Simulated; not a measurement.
# CH₄AlCl₃O: a spread of methods and bases

How do the results and run time of CH₄AlCl₃O respond when the settings are drawn wide?

The runs use an electronic-structure code, Gaussian basis; the settings change from run to run.

## 1. The geometry

The structure was relaxed beforehand with PBE0-D4 in a triple-zeta def2 set.

SMILES `C[OH+][Al-]([Cl])([Cl])[Cl]`, 10 atoms, charge 0, spin multiplicity 1.

Atoms are counted from 1 here; the program's logs count them from 0.

Bond lengths: C1–O2 1.442 Å, C1–H7 1.089 Å, C1–H8 1.089 Å, C1–H9 1.088 Å, O2–Al3 1.913 Å, O2–H10 0.964 Å, Al3–Cl4 2.110 Å, Al3–Cl5 2.109 Å, Al3–Cl6 2.101 Å. Angles: O2–C1–H7 108.8°, O2–C1–H8 110.1°, O2–C1–H9 106.1°, H7–C1–H8 111.6°, H7–C1–H9 109.9°, H8–C1–H9 110.1°, C1–O2–Al3 122.9°, C1–O2–H10 112.3°, Al3–O2–H10 113.0°, O2–Al3–Cl4 102.3°, O2–Al3–Cl5 97.1°, O2–Al3–Cl6 102.1°, Cl4–Al3–Cl5 116.0°, Cl4–Al3–Cl6 115.1°, Cl5–Al3–Cl6 119.2°.

## 2. PBE0-DH/ANO-RCC-VTZP

Set apart from the defaults: multiplicity 3, atoms shaken by 0.08 Å, relativity set to none.

The input, in.yaml:

```yaml
crystal:
  periodic: [false, false, false]
  atoms:
    - {symbol: C, position_ang: [0.492033, -1.267908, 0.667341]}
    - {symbol: O, position_ang: [0.774374, -0.033649, -0.055942]}
    - {symbol: Al, position_ang: [-0.585140, 1.358846, -0.769061]}
    - {symbol: Cl, position_ang: [-2.124185, -0.150029, -1.392518]}
    - {symbol: Cl, position_ang: [0.620690, 2.246579, -2.176152]}
    - {symbol: Cl, position_ang: [-0.995502, 2.326686, 1.081908]}
    - {symbol: H, position_ang: [1.208314, -1.424337, 1.379486]}
    - {symbol: H, position_ang: [-0.162119, -1.967363, 0.179274]}
    - {symbol: H, position_ang: [-0.269780, -0.797326, 1.508602]}
    - {symbol: H, position_ang: [1.401655, -0.320209, -0.601035]}
basis:
  gaussian: {orbitals: ANO-RCC-VTZP}
magnetization: {spin_polarized: true, initial_magnetization: 2}
hamiltonian: {xc: {name: PBE0-DH}, pseudopotentials: {relativity: none}}
```

Command:

```console
dft run in.yaml --threads 4 --pin off --events-out ev --progress --plain --max-ram 11315MiB
```

The program printed:

```text
Functional definition: PBE0-DH
  name "PBE0-DH"
  cite "Brémond & Adamo, J. Chem. Phys. 135, 024106 (2011) doi:10.1063/1.3604569"
  cite "Perdew, Burke & Ernzerhof, Phys. Rev. Lett. 77, 3865 (1996) doi:10.1103/PhysRevLett.77.3865"
  parameter a = 1/2
  parameter c = 1/8
  exchange = (1 - a)*pbe_x + a*exact_x
  correlation = (1 - c)*pbe_c + c*(mp2_os + mp2_ss)
1555 factors; integrals over basis functions are off by at most 9.0e-4 eV
mean field evaluation 1: about -47249.7589 eV, gradient 3.7e1 eV
mean field evaluation 2: about -47249.8659 eV, gradient 3.7e1 eV
mean field evaluation 4: about -47255.3190 eV, gradient 1.4e1 eV
mean field evaluation 8: about -47256.8404 eV, gradient 1.7e0 eV
mean field evaluation 16: about -47256.9641 eV, gradient 2.4e-1 eV
mean field evaluation 32: about -47256.9694 eV, gradient 4.3e-3 eV
mean field evaluation 64: about -47256.9661 eV, gradient 1.5e-1 eV
mean field -47256.96939587 eV, -1736.6615933740 hartree, gradient 8.9e-6 eV, S^2 2.009058; 8 other end points of the search recorded, 0 dependent functions left out
22 core orbitals not correlated: weight in the atoms' cores, before any rotation towards them, 1.000 or more for the frozen orbitals, at most 0.000 for the correlated occupied ones
reference -47256.96943611 eV, -1736.6615948528 hartree; 20, 18 occupied and 210, 212 virtual orbitals, 1555 factors
second order -35.41821320 eV of doubles, -0.00000000 eV of singles
WARN: the results are in doubt because the basis set is contracted for relativity, which is off
Total energy: -47261.39671276 eV, -1736.8242942688 hartree
In doubt: the basis set is contracted for relativity, which is off
```

Wall time 87 s (4 threads of Arm Neoverse V2, shared host); peak memory 1.7 GiB.

⟨S²⟩ 2.009. The log holds a warning on this run.

## 3. B97/6-31++G**

The input, in.yaml:

```yaml
crystal:
  periodic: [false, false, false]
  atoms:
    - {symbol: C, position_ang: [0.410675, -1.141486, 0.797423]}
    - {symbol: O, position_ang: [0.701486, -0.011073, -0.048757]}
    - {symbol: Al, position_ang: [-0.643288, 1.204609, -0.658440]}
    - {symbol: Cl, position_ang: [-2.116233, -0.101383, -1.419052]}
    - {symbol: Cl, position_ang: [0.538384, 2.201652, -2.092337]}
    - {symbol: Cl, position_ang: [-1.168670, 2.206730, 1.112088]}
    - {symbol: H, position_ang: [1.342501, -1.508515, 1.224433]}
    - {symbol: H, position_ang: [-0.101106, -1.915075, 0.225895]}
    - {symbol: H, position_ang: [-0.237542, -0.768342, 1.586901]}
    - {symbol: H, position_ang: [1.356892, -0.218418, -0.725155]}
basis:
  gaussian: {orbitals: "6-31++G**"}
hamiltonian: {xc: {name: B97}}
output: {forces: true}
```

The command is unchanged.

The program printed, cut to the lines that bear on the results:

```text
Functional definition: B97
  name "B97"
  cite "Becke, J. Chem. Phys. 107, 8554 (1997) doi:10.1063/1.475007"
[...]
      + integral(e_c_pw_opposite_spin*poly(b97_u_opposite, cos0, cos1, cos2))
1322 factors; integrals over basis functions are off by at most 9.5e-4 eV
[...]
mean field -47312.40540481 eV, -1738.6988291265 hartree, gradient 2.9e-5 eV, S^2 0.000000; 0 other end points of the search recorded, 0 dependent functions left out
[...]
reference -47312.40546207 eV, -1738.6988312309 hartree; 41, 41 occupied and 113, 113 virtual orbitals, 1322 factors
Total energy: -47312.40546207 eV, -1738.6988312309 hartree
Atom 0 at     0.410675    -1.141486     0.797423 Å, force    -0.052147    -0.301458     0.242497 eV/Å
Atom 1 at     0.701486    -0.011073    -0.048757 Å, force     0.191269     0.107020    -0.016566 eV/Å
Atom 2 at    -0.643288     1.204609    -0.658440 Å, force    -0.146448     0.168932    -0.059902 eV/Å
Atom 3 at    -2.116233    -0.101383    -1.419052 Å, force    -0.266460    -0.208349    -0.148371 eV/Å
Atom 4 at     0.538384     2.201652    -2.092337 Å, force     0.189428     0.194768    -0.256387 eV/Å
Atom 5 at    -1.168670     2.206730     1.112088 Å, force    -0.099830     0.195570     0.297814 eV/Å
Atom 6 at     1.342501    -1.508515     1.224433 Å, force     0.116482    -0.041736     0.054497 eV/Å
Atom 7 at    -0.101106    -1.915075     0.225895 Å, force    -0.055608    -0.104412    -0.070543 eV/Å
Atom 8 at    -0.237542    -0.768342     1.586901 Å, force    -0.062676     0.035901     0.103045 eV/Å
Atom 9 at     1.356892    -0.218418    -0.725155 Å, force     0.185990    -0.046236    -0.146085 eV/Å
Dipole moment:     0.773538    -0.990768     0.379611 e Å
```

It took 7.5 s on 4 threads of Arm Neoverse V2, shared host.

Largest force 0.390 eV/Å, dipole 6.31 D.

## 4. r2SCANh/cc-pVTZ-DK

This run has atoms shaken by 0.03 Å, D3(BJ) dispersion.

The input, in.yaml:

```yaml
crystal:
  periodic: [false, false, false]
  atoms:
    - {symbol: C, position_ang: [0.439895, -1.144799, 0.813059]}
    - {symbol: O, position_ang: [0.716638, -0.077944, -0.067356]}
    - {symbol: Al, position_ang: [-0.656691, 1.243848, -0.689187]}
    - {symbol: Cl, position_ang: [-2.138458, -0.105893, -1.405618]}
    - {symbol: Cl, position_ang: [0.504185, 2.204755, -2.036291]}
    - {symbol: Cl, position_ang: [-1.140770, 2.227459, 1.103028]}
    - {symbol: H, position_ang: [1.351118, -1.478216, 1.229354]}
    - {symbol: H, position_ang: [-0.141772, -1.909751, 0.169724]}
    - {symbol: H, position_ang: [-0.228282, -0.724329, 1.589367]}
    - {symbol: H, position_ang: [1.365584, -0.199437, -0.721850]}
basis:
  gaussian: {orbitals: cc-pVTZ-DK}
hamiltonian: {xc: {name: r2SCANh}, dispersion: d3bj}
```

Launched as before.

The program printed, cut to the lines that bear on the results:

```text
Warning: the engine holds no damping parameters fitted to this dispersion correction and functional, so the run takes those fitted to r2scanh beside the three-body term, which d3bj leaves out (hamiltonian.dispersion, under Limitations)
Functional definition: r2SCANh
  name "r2SCANh"
  cite "Bursch, Neugebauer, Ehlert & Grimme, J. Chem. Phys. 156, 134105 (2022) doi:10.1063/5.0086040"
  cite "Furness, Kaplan, Ning, Perdew & Sun, J. Phys. Chem. Lett. 11, 8208 (2020) doi:10.1021/acs.jpclett.0c02405"
  cite "Furness, Kaplan, Ning, Perdew & Sun, J. Phys. Chem. Lett. 11, 9248 (2020) doi:10.1021/acs.jpclett.0c03077"
  parent r2scan
[...]
1676 factors; their error is unknown
[...]
mean field -47448.12958728 eV, -1743.6866008353 hartree, gradient 1.8e-5 eV, S^2 0.000000; 0 other end points of the search recorded, 0 dependent functions left out
reference -47448.12959838 eV, -1743.6866012433 hartree; 41, 41 occupied and 211, 211 virtual orbitals, 1676 factors
Total energy: -47448.22846737 eV, -1743.6902346116 hartree
Relativity: scalar
```

Run time: 9 s. Hardware: 4 threads of Arm Neoverse V2, shared host; peak memory 0.71 GiB.

## 5. wB97X/def2-mTZVP

This run has multiplicity 3, atoms shaken by 0.15 Å.

The input, in.yaml:

```yaml
crystal:
  periodic: [false, false, false]
  atoms:
    - {symbol: C, position_ang: [0.306580, -1.190955, 0.753595]}
    - {symbol: O, position_ang: [0.994791, 0.015138, -0.215144]}
    - {symbol: Al, position_ang: [-0.497998, 1.292177, -0.792897]}
    - {symbol: Cl, position_ang: [-2.139115, -0.154050, -1.365729]}
    - {symbol: Cl, position_ang: [0.508515, 1.990996, -2.089735]}
    - {symbol: Cl, position_ang: [-1.201313, 1.989885, 1.154887]}
    - {symbol: H, position_ang: [1.142209, -1.651668, 1.367135]}
    - {symbol: H, position_ang: [-0.227177, -1.782817, 0.093855]}
    - {symbol: H, position_ang: [-0.099209, -0.870854, 1.543862]}
    - {symbol: H, position_ang: [1.421503, -0.203645, -0.932586]}
basis:
  gaussian: {orbitals: def2-mTZVP}
magnetization: {spin_polarized: true, initial_magnetization: 2}
hamiltonian: {xc: {name: wB97X}}
output: {forces: true}
```

Same command.

The program printed, cut to the lines that bear on the results:

```text
Functional definition: wB97X
  name "wB97X"
  cite "Chai & Head-Gordon, J. Chem. Phys. 128, 084106 (2008) doi:10.1063/1.2834918"
  cite "Becke, J. Chem. Phys. 107, 8554 (1997) doi:10.1063/1.475007"
[...]
  # The coefficients of nought are those of the uniform gas.
[...]
      + exact_x_lr(omega)
[...]
      + integral(e_c_pw_opposite_spin*poly(b97_u_opposite, 1, cos1, cos2, cos3, cos4))
1279 factors; integrals over basis functions are off by at most 9.3e-4 eV
369 factors; integrals over basis functions are off by at most 7.6e-6 eV
[...]
mean field -47310.67738276 eV, -1738.6353254874 hartree, gradient 6.3e-6 eV, S^2 2.010769; 6 other end points of the search recorded, 0 dependent functions left out
[...]
reference -47310.67735673 eV, -1738.6353245309 hartree; 42, 40 occupied and 101, 103 virtual orbitals, 1279 factors
Total energy: -47310.67735673 eV, -1738.6353245309 hartree
Atom 0 at     0.306580    -1.190955     0.753595 Å, force     7.114719    -1.727231    -4.091663 eV/Å
Atom 1 at     0.994791     0.015138    -0.215144 Å, force    -6.237543     1.976659     8.713543 eV/Å
Atom 2 at    -0.497998     1.292177    -0.792897 Å, force    -4.008560    -3.393695     6.603762 eV/Å
Atom 3 at    -2.139115    -0.154050    -1.365729 Å, force    -1.127720    -0.973309     0.054826 eV/Å
Atom 4 at     0.508515     1.990996    -2.089735 Å, force     6.459551     4.555837    -8.540121 eV/Å
Atom 5 at    -1.201313     1.989885     1.154887 Å, force    -0.692522     0.009195     1.545640 eV/Å
Atom 6 at     1.142209    -1.651668     1.367135 Å, force    -0.101643    -0.201327    -2.053145 eV/Å
Atom 7 at    -0.227177    -1.782817     0.093855 Å, force    -0.934388    -1.273450    -0.867398 eV/Å
Atom 8 at    -0.099209    -0.870854     1.543862 Å, force    -4.612307     4.023069     5.131998 eV/Å
Atom 9 at     1.421503    -0.203645    -0.932586 Å, force     4.140413    -2.995748    -6.497442 eV/Å
Dipole moment:     0.246250    -0.826690     0.220111 e Å
```

It took 60 s on 4 threads of Arm Neoverse V2, shared host; peak memory 0.84 GiB.

Largest force 11.637 eV/Å, dipole 4.28 D, ⟨S²⟩ 2.011.

## 6. PBE0/aug-pcseg-2

Set apart from the defaults: D3(BJ) dispersion.

The input, in.yaml:

```yaml
crystal:
  periodic: [false, false, false]
  atoms:
    - {symbol: C, position_ang: [0.410675, -1.141486, 0.797423]}
    - {symbol: O, position_ang: [0.701486, -0.011073, -0.048757]}
    - {symbol: Al, position_ang: [-0.643288, 1.204609, -0.658440]}
    - {symbol: Cl, position_ang: [-2.116233, -0.101383, -1.419052]}
    - {symbol: Cl, position_ang: [0.538384, 2.201652, -2.092337]}
    - {symbol: Cl, position_ang: [-1.168670, 2.206730, 1.112088]}
    - {symbol: H, position_ang: [1.342501, -1.508515, 1.224433]}
    - {symbol: H, position_ang: [-0.101106, -1.915075, 0.225895]}
    - {symbol: H, position_ang: [-0.237542, -0.768342, 1.586901]}
    - {symbol: H, position_ang: [1.356892, -0.218418, -0.725155]}
basis:
  gaussian: {orbitals: aug-pcseg-2}
hamiltonian: {xc: {name: PBE0}, dispersion: d3bj}
output: {forces: true}
```

Same command.

The program printed, cut to the lines that bear on the results:

```text
Functional definition: PBE0
  name "PBE0"
  cite "Adamo & Barone, J. Chem. Phys. 110, 6158 (1999) doi:10.1063/1.478522"
  cite "Perdew, Burke & Ernzerhof, Phys. Rev. Lett. 77, 3865 (1996) doi:10.1103/PhysRevLett.77.3865"
  parent pbe
[...]
2012 factors; their error is unknown
[...]
mean field -47305.51344676 eV, -1738.4455543398 hartree, gradient 1.3e-5 eV, S^2 0.000000; 0 other end points of the search recorded, 0 dependent functions left out
[...]
reference -47305.51350499 eV, -1738.4455564797 hartree; 41, 41 occupied and 343, 343 virtual orbitals, 2012 factors
Total energy: -47305.79279528 eV, -1738.4558202087 hartree
Atom 0 at     0.410675    -1.141486     0.797423 Å, force    -0.002229    -0.028235     0.033296 eV/Å
Atom 1 at     0.701486    -0.011073    -0.048757 Å, force     0.037592    -0.008736    -0.112794 eV/Å
Atom 2 at    -0.643288     1.204609    -0.658440 Å, force     0.020712    -0.028367     0.023565 eV/Å
Atom 3 at    -2.116233    -0.101383    -1.419052 Å, force     0.017947     0.023571     0.008799 eV/Å
Atom 4 at     0.538384     2.201652    -2.092337 Å, force    -0.020307    -0.012024     0.021804 eV/Å
Atom 5 at    -1.168670     2.206730     1.112088 Å, force     0.007795    -0.011199    -0.032746 eV/Å
Atom 6 at     1.342501    -1.508515     1.224433 Å, force    -0.039969     0.014013    -0.018021 eV/Å
Atom 7 at    -0.101106    -1.915075     0.225895 Å, force     0.018998     0.032677     0.020962 eV/Å
Atom 8 at    -0.237542    -0.768342     1.586901 Å, force     0.021238    -0.013322    -0.026978 eV/Å
Atom 9 at     1.356892    -0.218418    -0.725155 Å, force    -0.061776     0.031622     0.082113 eV/Å
Dipole moment:     0.742078    -0.938833     0.364218 e Å
```

Run time: 20 s. Hardware: 4 threads of Arm Neoverse V2, shared host; peak memory 2.1 GiB.

Largest force 0.119 eV/Å, dipole 6.01 D.

(Part 1 of 2 ends here.)
